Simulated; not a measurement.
# C7H7NO2: a spread of methods and bases

How do the results and run time of C7H7NO2 respond when the settings are drawn wide?

Method: the settings change from run to run; program: unnamed code, Gaussian basis.

## Step 1: The molecule

The geometry comes from an earlier relaxation with PBE0-D4 in a triple-zeta def2 set; it is a stationary point, not always the lowest conformer.

SMILES `Cc1cccc([N+](=O)[O-])c1`, 17 atoms, charge 0, spin multiplicity 1.

Atoms are counted from 1 here; the program's logs count them from 0.

Bond lengths: C1–C2 1.498 Å, C1–H11 1.091 Å, C1–H12 1.091 Å, C1–H13 1.094 Å, C2–C3 1.393 Å, C2–C10 1.389 Å, C3–C4 1.387 Å, C3–H14 1.085 Å, C4–C5 1.384 Å, C4–H15 1.083 Å, C5–C6 1.383 Å, C5–H16 1.081 Å, C6–N7 1.467 Å, C6–C10 1.383 Å, N7–O8 1.212 Å, N7–O9 1.212 Å, C10–H17 1.082 Å. Angles: C2–C1–H11 111.3°, C2–C1–H12 111.3°, C2–C1–H13 110.7°, H11–C1–H12 108.4°, H11–C1–H13 107.5°, H12–C1–H13 107.5°, C1–C2–C3 121.0°, C1–C2–C10 120.7°, C3–C2–C10 118.2°, C2–C3–C4 121.4°, C2–C3–H14 119.1°, C4–C3–H14 119.4°, C3–C4–C5 120.3°, C3–C4–H15 119.9°, C5–C4–H15 119.7°, C4–C5–C6 117.9°, C4–C5–H16 122.3°, C6–C5–H16 119.8° and more.

## Step 2: PBE0-DH/def2-TZVPD

This run has high accuracy, the search for lower states set to full.

in.yaml

```yaml
crystal:
  periodic: [false, false, false]
  atoms:
    - {symbol: C, position_ang: [1.889371, -1.685416, -0.125884]}
    - {symbol: C, position_ang: [0.739401, -0.735335, -0.257986]}
    - {symbol: C, position_ang: [0.125727, -0.516800, -1.489646]}
    - {symbol: C, position_ang: [-0.921713, 0.381734, -1.626414]}
    - {symbol: C, position_ang: [-1.386046, 1.086433, -0.529512]}
    - {symbol: C, position_ang: [-0.774162, 0.860911, 0.689672]}
    - {symbol: N, position_ang: [-1.254457, 1.592036, 1.867662]}
    - {symbol: O, position_ang: [-2.167670, 2.372618, 1.708349]}
    - {symbol: O, position_ang: [-0.708321, 1.371418, 2.927009]}
    - {symbol: C, position_ang: [0.271031, -0.031280, 0.843818]}
    - {symbol: H, position_ang: [1.811846, -2.504192, -0.843015]}
    - {symbol: H, position_ang: [1.939828, -2.110794, 0.877330]}
    - {symbol: H, position_ang: [2.837870, -1.173266, -0.313716]}
    - {symbol: H, position_ang: [0.475435, -1.064577, -2.358537]}
    - {symbol: H, position_ang: [-1.382600, 0.531536, -2.595362]}
    - {symbol: H, position_ang: [-2.201962, 1.791966, -0.599034]}
    - {symbol: H, position_ang: [0.706403, -0.166994, 1.825267]}
basis:
  gaussian: {orbitals: def2-TZVPD}
hamiltonian: {xc: {name: PBE0-DH}}
accuracy: high
scf: {lower_state_search: full}
```

On the command line:

```bash
dft run in.yaml --threads 2 --pin off --events-out ev --progress --plain --max-ram 22528MiB --backend cuda --devices 0, --max-vram 18GiB
```

The program printed:

```text
Functional definition: PBE0-DH
  name "PBE0-DH"
  cite "Brémond & Adamo, J. Chem. Phys. 135, 024106 (2011) doi:10.1063/1.3604569"
  cite "Perdew, Burke & Ernzerhof, Phys. Rev. Lett. 77, 3865 (1996) doi:10.1103/PhysRevLett.77.3865"
  parameter a = 1/2
  parameter c = 1/8
  exchange = (1 - a)*pbe_x + a*exact_x
  correlation = (1 - c)*pbe_c + c*(mp2_os + mp2_ss)
7210 factors; integrals over basis functions are off by at most 4.3e-8 eV
mean field evaluation 1: about -12928.0749 eV, gradient 6.8e1 eV
mean field evaluation 2: about -12928.2200 eV, gradient 6.8e1 eV
mean field evaluation 4: about -12936.9452 eV, gradient 1.2e1 eV
mean field evaluation 8: about -12937.2420 eV, gradient 3.2e-1 eV
mean field evaluation 16: about -12937.2422 eV, gradient 2.4e-4 eV
mean field -12937.24217720 eV, -475.4348808344 hartree, gradient 9.8e-8 eV, S^2 0.000000; 0 other end points of the search recorded, 0 dependent functions left out
10 core orbitals not correlated: weight in the atoms' cores, before any rotation towards them, 1.000 or more for the frozen orbitals, at most 0.000 for the correlated occupied ones
reference -12937.24218036 eV, -475.4348809507 hartree; 26, 26 occupied and 403, 403 virtual orbitals, 7210 factors
second order -60.06039742 eV of doubles, -0.00000000 eV of singles
Total energy: -12944.74973004 eV, -475.7107783125 hartree
```

Run time: 16 s. Hardware: 1 × H100 (card shared with other runs) with 2 threads of AMD EPYC 7R13, shared host; peak host memory 6.1 GiB.

## Step 3: PBE-QIDH/cc-pVTZ

Options: unrestricted orbitals, atoms shaken by 0.15 Å, finite nuclei.

in.yaml

```yaml
crystal:
  periodic: [false, false, false]
  atoms:
    - {symbol: C, position_ang: [1.753891, -1.583757, -0.333826]}
    - {symbol: C, position_ang: [0.820970, -0.811720, -0.084571]}
    - {symbol: C, position_ang: [-0.142482, -0.488793, -1.724501]}
    - {symbol: C, position_ang: [-1.259940, 0.229665, -1.638092]}
    - {symbol: C, position_ang: [-1.503018, 1.177667, -0.611116]}
    - {symbol: C, position_ang: [-0.864944, 1.008701, 0.673171]}
    - {symbol: N, position_ang: [-1.350500, 1.409494, 1.879186]}
    - {symbol: O, position_ang: [-2.226788, 2.469475, 1.912929]}
    - {symbol: O, position_ang: [-0.933554, 1.545400, 3.005095]}
    - {symbol: C, position_ang: [0.304627, 0.236630, 0.680865]}
    - {symbol: H, position_ang: [1.814278, -2.478683, -0.768575]}
    - {symbol: H, position_ang: [1.842130, -2.122754, 0.887750]}
    - {symbol: H, position_ang: [2.938303, -1.039580, -0.394633]}
    - {symbol: H, position_ang: [0.437884, -1.190558, -2.128218]}
    - {symbol: H, position_ang: [-1.719731, 0.573924, -2.495574]}
    - {symbol: H, position_ang: [-2.162209, 1.729831, -0.212551]}
    - {symbol: H, position_ang: [0.761685, -0.016531, 1.939284]}
basis:
  gaussian: {orbitals: cc-pVTZ, nuclear_model: gaussian}
magnetization: {spin_polarized: true, initial_magnetization: 0}
hamiltonian: {xc: {name: PBE-QIDH}}
output: {forces: true}
```

Same command.

The program printed, cut to the lines that bear on the results:

```text
Functional definition: PBE-QIDH
  name "PBE-QIDH"
  cite "Brémond, Sancho-García, Pérez-Jiménez & Adamo, J. Chem. Phys. 141, 031101 (2014) doi:10.1063/1.4890314"
  cite "Perdew, Burke & Ernzerhof, Phys. Rev. Lett. 77, 3865 (1996) doi:10.1103/PhysRevLett.77.3865"
[...]
2315 factors; integrals over basis functions are off by at most 9.0e-4 eV
[...]
mean field -12910.72870570 eV, -474.4605287282 hartree, gradient 7.7e-6 eV, S^2 1.439135; 8 other end points of the search recorded, 0 dependent functions left out
10 core orbitals not correlated: weight in the atoms' cores, before any rotation towards them, 1.000 or more for the frozen orbitals, at most 0.000 for the correlated occupied ones
reference -12910.72871937 eV, -474.4605292305 hartree; 26, 26 occupied and 362, 362 virtual orbitals, 2315 factors
second order -53.63911767 eV of doubles, -0.00000000 eV of singles
[...]
Atom 7 at    -2.226788     2.469475     1.912929 Å, force    -0.918019    -2.623916    -5.010743 eV/Å
Atom 8 at    -0.933554     1.545400     3.005095 Å, force     5.030096    -5.213497     2.481547 eV/Å
Atom 9 at     0.304627     0.236630     0.680865 Å, force     3.718217    -5.663852     5.720338 eV/Å
Atom 10 at     1.814278    -2.478683    -0.768575 Å, force    -0.658000    -2.936121    -2.860778 eV/Å
Atom 11 at     1.842130    -2.122754     0.887750 Å, force     0.465590     1.334188    -2.801033 eV/Å
Atom 12 at     2.938303    -1.039580    -0.394633 Å, force    -3.512660    -1.587839     0.052902 eV/Å
Atom 13 at     0.437884    -1.190558    -2.128218 Å, force     0.902044    -2.268524    -3.419067 eV/Å
Atom 14 at    -1.719731     0.573924    -2.495574 Å, force    -1.451744    -0.366091    -2.145613 eV/Å
Atom 15 at    -2.162209     1.729831    -0.212551 Å, force    -6.836020     4.602423    -0.109857 eV/Å
Atom 16 at     0.761685    -0.016531     1.939284 Å, force    -1.252146     1.445920    -3.627523 eV/Å
Dipole moment:     0.552808    -0.754849    -0.772379 e Å
```

Run time: 41 s. Hardware: 1 × H100 (card shared with other runs) with 2 threads of AMD EPYC 7R13, shared host; peak host memory 2.8 GiB.

Largest force 20.203 eV/Å, dipole 5.83 D, ⟨S²⟩ 1.439. The spin excess of 1.44 shows a contaminated determinant.

## Step 4: wB97M-V/aug-cc-pVTZ

This run has high accuracy.

in.yaml

```yaml
crystal:
  periodic: [false, false, false]
  atoms:
    - {symbol: C, position_ang: [1.889371, -1.685416, -0.125884]}
    - {symbol: C, position_ang: [0.739401, -0.735335, -0.257986]}
    - {symbol: C, position_ang: [0.125727, -0.516800, -1.489646]}
    - {symbol: C, position_ang: [-0.921713, 0.381734, -1.626414]}
    - {symbol: C, position_ang: [-1.386046, 1.086433, -0.529512]}
    - {symbol: C, position_ang: [-0.774162, 0.860911, 0.689672]}
    - {symbol: N, position_ang: [-1.254457, 1.592036, 1.867662]}
    - {symbol: O, position_ang: [-2.167670, 2.372618, 1.708349]}
    - {symbol: O, position_ang: [-0.708321, 1.371418, 2.927009]}
    - {symbol: C, position_ang: [0.271031, -0.031280, 0.843818]}
    - {symbol: H, position_ang: [1.811846, -2.504192, -0.843015]}
    - {symbol: H, position_ang: [1.939828, -2.110794, 0.877330]}
    - {symbol: H, position_ang: [2.837870, -1.173266, -0.313716]}
    - {symbol: H, position_ang: [0.475435, -1.064577, -2.358537]}
    - {symbol: H, position_ang: [-1.382600, 0.531536, -2.595362]}
    - {symbol: H, position_ang: [-2.201962, 1.791966, -0.599034]}
    - {symbol: H, position_ang: [0.706403, -0.166994, 1.825267]}
basis:
  gaussian: {orbitals: aug-cc-pVTZ}
hamiltonian: {xc: {name: wB97M-V}}
accuracy: high
output: {forces: true}
```

The command is unchanged.

The program printed, cut to the lines that bear on the results:

```text
Functional definition: wB97M-V
  name "wB97M-V"
  cite "Mardirossian & Head-Gordon, J. Chem. Phys. 144, 214110 (2016) doi:10.1063/1.4952647"
  cite "Becke, J. Chem. Phys. 107, 8554 (1997) doi:10.1063/1.475007"
  cite "Vydrov & Van Voorhis, J. Chem. Phys. 133, 244103 (2010) doi:10.1063/1.3521275"
  # Of w^i u^j: cxij and so on, Table III.
[...]
  gx(w, u) = 1 - cx + cx01*u + cx10*w
  gss(w, u) = css00 + css04*u^4 + css10*w + css20*w^2 + css43*w^4*u^3
  gos(w, u) = cos00 + cos10*w + (cos20 + cos21*u)*w^2 + (cos60 + cos61*u)*w^6
[...]
      + integral(e_c_pw_mod_opposite_spin*gos(b97_w_opposite, b97_u_opposite)) + vv10(b, c)
9299 factors; integrals over basis functions are off by at most 1.6e-8 eV
1040 factors; integrals over basis functions are off by at most 2.0e-9 eV
[...]
Atom 7 at    -2.167670     2.372618     1.708349 Å, force    -0.208505     0.187553     0.009209 eV/Å
Atom 8 at    -0.708321     1.371418     2.927009 Å, force     0.095800    -0.020343     0.264754 eV/Å
Atom 9 at     0.271031    -0.031280     0.843818 Å, force     0.028122     0.007326     0.116896 eV/Å
Atom 10 at     1.811846    -2.504192    -0.843015 Å, force    -0.001644     0.063829     0.061419 eV/Å
Atom 11 at     1.939828    -2.110794     0.877330 Å, force    -0.010507     0.030363    -0.080728 eV/Å
Atom 12 at     2.837870    -1.173266    -0.313716 Å, force    -0.088694    -0.044589     0.016725 eV/Å
Atom 13 at     0.475435    -1.064577    -2.358537 Å, force    -0.027529     0.041673     0.070620 eV/Å
Atom 14 at    -1.382600     0.531536    -2.595362 Å, force     0.041069    -0.011860     0.087852 eV/Å
Atom 15 at    -2.201962     1.791966    -0.599034 Å, force     0.073575    -0.067207    -0.006375 eV/Å
Atom 16 at     0.706403    -0.166994     1.825267 Å, force    -0.026866    -0.000458    -0.085857 eV/Å
Dipole moment:     0.400230    -0.538504    -0.747706 e Å
```

Run time: 36 s. Hardware: 1 × H100 (card shared with other runs) with 2 threads of AMD EPYC 7R13, shared host; peak host memory 2.8 GiB.

Largest force 0.344 eV/Å, dipole 4.83 D.

## Step 5: wB97/cc-pVTZ-DK

in.yaml: that of step 4 with these lines changed.

```diff
@@ -21,5 +21,4 @@
 basis:
-  gaussian: {orbitals: aug-cc-pVTZ}
-hamiltonian: {xc: {name: wB97M-V}}
-accuracy: high
+  gaussian: {orbitals: cc-pVTZ-DK}
+hamiltonian: {xc: {name: wB97}}
 output: {forces: true}
```

Launched as before.

The program printed, cut to the lines that bear on the results:

```text
Functional definition: wB97
  name "wB97"
  cite "Chai & Head-Gordon, J. Chem. Phys. 128, 084106 (2008) doi:10.1063/1.2834918"
  cite "Becke, J. Chem. Phys. 107, 8554 (1997) doi:10.1063/1.475007"
[...]
  # The coefficients of nought are those of the uniform gas.
[...]
      + integral(e_c_pw_opposite_spin*poly(b97_u_opposite, 1, cos1, cos2, cos3, cos4))
2087 factors; their error is unknown
621 factors; integrals over basis functions are off by at most 2.1e-5 eV
[...]
mean field -12963.19752782 eV, -476.3887223764 hartree, gradient 4.0e-5 eV, S^2 0.000000; 0 other end points of the search recorded, 0 dependent functions left out
[...]
reference -12963.19751685 eV, -476.3887219735 hartree; 36, 36 occupied and 362, 362 virtual orbitals, 2087 factors
Total energy: -12963.19751685 eV, -476.3887219735 hartree
Relativity: scalar
[...]
Atom 7 at    -2.167670     2.372618     1.708349 Å, force    -0.060965     0.066508     0.054610 eV/Å
Atom 8 at    -0.708321     1.371418     2.927009 Å, force    -0.005724     0.029615     0.103646 eV/Å
Atom 9 at     0.271031    -0.031280     0.843818 Å, force     0.028223     0.001349     0.074685 eV/Å
Atom 10 at     1.811846    -2.504192    -0.843015 Å, force    -0.004973     0.001600     0.010293 eV/Å
Atom 11 at     1.939828    -2.110794     0.877330 Å, force    -0.004630    -0.003813    -0.008206 eV/Å
Atom 12 at     2.837870    -1.173266    -0.313716 Å, force    -0.036866    -0.011653     0.005341 eV/Å
Atom 13 at     0.475435    -1.064577    -2.358537 Å, force     0.011313    -0.015656    -0.018617 eV/Å
Atom 14 at    -1.382600     0.531536    -2.595362 Å, force    -0.005210     0.002491    -0.011669 eV/Å
Atom 15 at    -2.201962     1.791966    -0.599034 Å, force    -0.011886     0.009046    -0.006452 eV/Å
Atom 16 at     0.706403    -0.166994     1.825267 Å, force     0.016602    -0.011739     0.020097 eV/Å
Dipole moment:     0.385666    -0.520422    -0.725970 e Å
```

Wall time 4.5 s (1 × H100 (card shared with other runs) with 2 threads of AMD EPYC 7R13, shared host); peak host memory 1 GiB.

Largest force 0.312 eV/Å, dipole 4.67 D.

## Step 6: PBEsol/aug-cc-pVDZ

Options: charge -1, multiplicity 2, atoms shaken by 0.08 Å, density fitting with cc-pVTZ-jkfit, D4 dispersion.

in.yaml

```yaml
crystal:
  periodic: [false, false, false]
  atoms:
    - {symbol: C, position_ang: [1.883734, -1.762586, -0.150992]}
    - {symbol: C, position_ang: [0.823151, -0.812795, -0.260359]}
    - {symbol: C, position_ang: [0.128179, -0.437815, -1.551790]}
    - {symbol: C, position_ang: [-0.918933, 0.328002, -1.634164]}
    - {symbol: C, position_ang: [-1.386153, 0.968696, -0.364019]}
    - {symbol: C, position_ang: [-0.785933, 0.879948, 0.668453]}
    - {symbol: N, position_ang: [-1.163117, 1.596786, 1.912367]}
    - {symbol: O, position_ang: [-2.130050, 2.434444, 1.726032]}
    - {symbol: O, position_ang: [-0.685944, 1.386524, 2.839235]}
    - {symbol: C, position_ang: [0.221244, -0.013075, 0.863479]}
    - {symbol: H, position_ang: [1.743901, -2.610101, -0.858655]}
    - {symbol: H, position_ang: [2.078955, -2.312393, 0.961285]}
    - {symbol: H, position_ang: [2.758543, -1.142760, -0.361757]}
    - {symbol: H, position_ang: [0.505892, -1.133873, -2.324452]}
    - {symbol: H, position_ang: [-1.475054, 0.624322, -2.691047]}
    - {symbol: H, position_ang: [-2.123943, 1.966948, -0.668822]}
    - {symbol: H, position_ang: [0.722995, -0.121329, 1.836567]}
basis:
  gaussian: {orbitals: aug-cc-pVDZ, fitting: {mean_field: cc-pVTZ-jkfit}}
total_charge: -1
magnetization: {spin_polarized: true, initial_magnetization: 1}
hamiltonian: {xc: {name: PBEsol}, dispersion: d4}
output: {forces: true}
```

Launched as before.

The program printed, cut to the lines that bear on the results:

```text
Functional definition: PBEsol
  name "PBEsol"
  cite "Perdew et al., Phys. Rev. Lett. 100, 136406 (2008) doi:10.1103/PhysRevLett.100.136406"
  cite "Perdew, Burke & Ernzerhof, Phys. Rev. Lett. 77, 3865 (1996) doi:10.1103/PhysRevLett.77.3865"
  parent pbesol
[...]
1000 factors; integrals over basis functions are off by at most 2.6e-1 eV
[...]
mean field -12886.79646114 eV, -473.5810349625 hartree, gradient 5.6e-6 eV, S^2 0.750615; 10 other end points of the search recorded, 0 dependent functions left out
[...]
reference -12886.79655074 eV, -473.5810382554 hartree; 37, 36 occupied and 256, 257 virtual orbitals, 1000 factors
Total energy: -12886.98243739 eV, -473.5878694638 hartree
Atom 0 at     1.883734    -1.762586    -0.150992 Å, force     1.199836    -2.222503     2.436813 eV/Å
Atom 1 at     0.823151    -0.812795    -0.260359 Å, force    -5.757051     4.815948     1.635727 eV/Å
[...]
Atom 7 at    -2.130050     2.434444     1.726032 Å, force     0.062841     0.148138     0.228372 eV/Å
Atom 8 at    -0.685944     1.386524     2.839235 Å, force     9.623122    -4.000488    18.681034 eV/Å
Atom 9 at     0.221244    -0.013075     0.863479 Å, force     4.730197    -4.153703    -2.058651 eV/Å
Atom 10 at     1.743901    -2.610101    -0.858655 Å, force     0.461810     0.105538    -0.171858 eV/Å
Atom 11 at     2.078955    -2.312393     0.961285 Å, force    -0.699294     1.575843    -2.491206 eV/Å
Atom 12 at     2.758543    -1.142760    -0.361757 Å, force     1.090626    -0.419336    -0.288088 eV/Å
Atom 13 at     0.505892    -1.133873    -2.324452 Å, force    -0.152203     0.482740    -0.684231 eV/Å
Atom 14 at    -1.475054     0.624322    -2.691047 Å, force     1.291107    -0.846473     2.604631 eV/Å
Atom 15 at    -2.123943     1.966948    -0.668822 Å, force     1.586264    -2.832502     1.454291 eV/Å
Atom 16 at     0.722995    -0.121329     1.836567 Å, force    -0.278872    -0.015257     0.209778 eV/Å
Dipole moment:    -0.374803     1.654261     0.273807 e Å
```

Run time: 17 s. Hardware: 1 × H100 (card shared with other runs) with 2 threads of AMD EPYC 7R13, shared host; peak host memory 0.89 GiB.

Largest force 21.515 eV/Å, ⟨S²⟩ 0.751.

## Step 7: PBEsol/def2-SVP

Options: the search for lower states set to full.

in.yaml

```yaml
crystal:
  periodic: [false, false, false]
  atoms:
    - {symbol: C, position_ang: [1.889371, -1.685416, -0.125884]}
    - {symbol: C, position_ang: [0.739401, -0.735335, -0.257986]}
    - {symbol: C, position_ang: [0.125727, -0.516800, -1.489646]}
    - {symbol: C, position_ang: [-0.921713, 0.381734, -1.626414]}
    - {symbol: C, position_ang: [-1.386046, 1.086433, -0.529512]}
    - {symbol: C, position_ang: [-0.774162, 0.860911, 0.689672]}
    - {symbol: N, position_ang: [-1.254457, 1.592036, 1.867662]}
    - {symbol: O, position_ang: [-2.167670, 2.372618, 1.708349]}
    - {symbol: O, position_ang: [-0.708321, 1.371418, 2.927009]}
    - {symbol: C, position_ang: [0.271031, -0.031280, 0.843818]}
    - {symbol: H, position_ang: [1.811846, -2.504192, -0.843015]}
    - {symbol: H, position_ang: [1.939828, -2.110794, 0.877330]}
    - {symbol: H, position_ang: [2.837870, -1.173266, -0.313716]}
    - {symbol: H, position_ang: [0.475435, -1.064577, -2.358537]}
    - {symbol: H, position_ang: [-1.382600, 0.531536, -2.595362]}
    - {symbol: H, position_ang: [-2.201962, 1.791966, -0.599034]}
    - {symbol: H, position_ang: [0.706403, -0.166994, 1.825267]}
basis:
  gaussian: {orbitals: def2-SVP}
hamiltonian: {xc: {name: PBEsol}}
scf: {lower_state_search: full}
output: {forces: true}
```

On the command line:

```bash
dft run in.yaml --threads 2 --pin off --events-out ev --progress --plain --max-ram 22528MiB --backend cpu
```

The program printed, cut to the lines that bear on the results:

```text
Functional definition: PBEsol
  name "PBEsol"
  cite "Perdew et al., Phys. Rev. Lett. 100, 136406 (2008) doi:10.1103/PhysRevLett.100.136406"
  cite "Perdew, Burke & Ernzerhof, Phys. Rev. Lett. 77, 3865 (1996) doi:10.1103/PhysRevLett.77.3865"
  parent pbesol
[...]
1970 factors; their error is unknown
[...]
mean field -12880.23783851 eV, -473.3400100264 hartree, gradient 4.8e-5 eV, S^2 0.000000; 0 other end points of the search recorded, 0 dependent functions left out
[...]
reference -12880.23787258 eV, -473.3400112783 hartree; 36, 36 occupied and 139, 139 virtual orbitals, 1970 factors
Total energy: -12880.23787258 eV, -473.3400112783 hartree
Atom 0 at     1.889371    -1.685416    -0.125884 Å, force    -0.438410     0.298657    -0.040825 eV/Å
Atom 1 at     0.739401    -0.735335    -0.257986 Å, force     0.470187    -0.402763     0.043969 eV/Å
[...]
Atom 7 at    -2.167670     2.372618     1.708349 Å, force    -0.860557     0.703921    -0.268513 eV/Å
Atom 8 at    -0.708321     1.371418     2.927009 Å, force     0.587903    -0.289728     0.938189 eV/Å
Atom 9 at     0.271031    -0.031280     0.843818 Å, force     0.010732    -0.005793    -0.017966 eV/Å
Atom 10 at     1.811846    -2.504192    -0.843015 Å, force    -0.014627    -0.473624    -0.415711 eV/Å
Atom 11 at     1.939828    -2.110794     0.877330 Å, force     0.056846    -0.245678     0.578413 eV/Å
Atom 12 at     2.837870    -1.173266    -0.313716 Å, force     0.552420     0.279143    -0.105634 eV/Å
Atom 13 at     0.475435    -1.064577    -2.358537 Å, force     0.223647    -0.349340    -0.546221 eV/Å
Atom 14 at    -1.382600     0.531536    -2.595362 Å, force    -0.296463     0.094396    -0.628091 eV/Å
Atom 15 at    -2.201962     1.791966    -0.599034 Å, force    -0.542880     0.487357     0.020485 eV/Å
Atom 16 at     0.706403    -0.166994     1.825267 Å, force     0.244714    -0.046294     0.681193 eV/Å
Dipole moment:     0.387586    -0.503729    -0.686917 e Å
```

Run time: 3.9 s. Hardware: 2 threads of AMD EPYC 7R13, shared host; peak memory 0.3 GiB.

Largest force 1.144 eV/Å, dipole 4.50 D.

## Step 8: wB97X/def2-TZVP

Options: a point charge of 2.00 e beside it.

in.yaml: that of step 7 with these lines changed.

```diff
@@ -21,5 +21,3 @@
 basis:
-  gaussian: {orbitals: def2-SVP}
-hamiltonian: {xc: {name: PBEsol}}
-scf: {lower_state_search: full}
-output: {forces: true}
+  gaussian: {orbitals: def2-TZVP, point_charges: [{charge: 2.00, position_ang: [7.613, -0.833, 0.749]}]}
+hamiltonian: {xc: {name: wB97X}}
```

On the command line:

```bash
dft run in.yaml --threads 2 --pin off --events-out ev --progress --plain --max-ram 22528MiB --backend cuda --devices 0, --max-vram 18GiB
```

The program printed, cut to the lines that bear on the results:

```text
Functional definition: wB97X
  name "wB97X"
  cite "Chai & Head-Gordon, J. Chem. Phys. 128, 084106 (2008) doi:10.1063/1.2834918"
  cite "Becke, J. Chem. Phys. 107, 8554 (1997) doi:10.1063/1.475007"
[...]
  # The coefficients of nought are those of the uniform gas.
[...]
      + exact_x_lr(omega)
[...]
      + integral(e_c_pw_opposite_spin*poly(b97_u_opposite, 1, cos1, cos2, cos3, cos4))
2025 factors; their error is unknown
501 factors; integrals over basis functions are off by at most 7.8e-6 eV
[...]
mean field -12955.94678050 eV, -476.1222623273 hartree, gradient 4.2e-5 eV, S^2 0.000000; 0 other end points of the search recorded, 0 dependent functions left out
reference -12955.94674398 eV, -476.1222609852 hartree; 36, 36 occupied and 316, 316 virtual orbitals, 2025 factors
Total energy: -12955.94674398 eV, -476.1222609852 hartree
```

It took 2.8 s on 1 × H100 (card shared with other runs) with 2 threads of AMD EPYC 7R13, shared host; peak host memory 0.98 GiB.

[end of part 1 of 2]
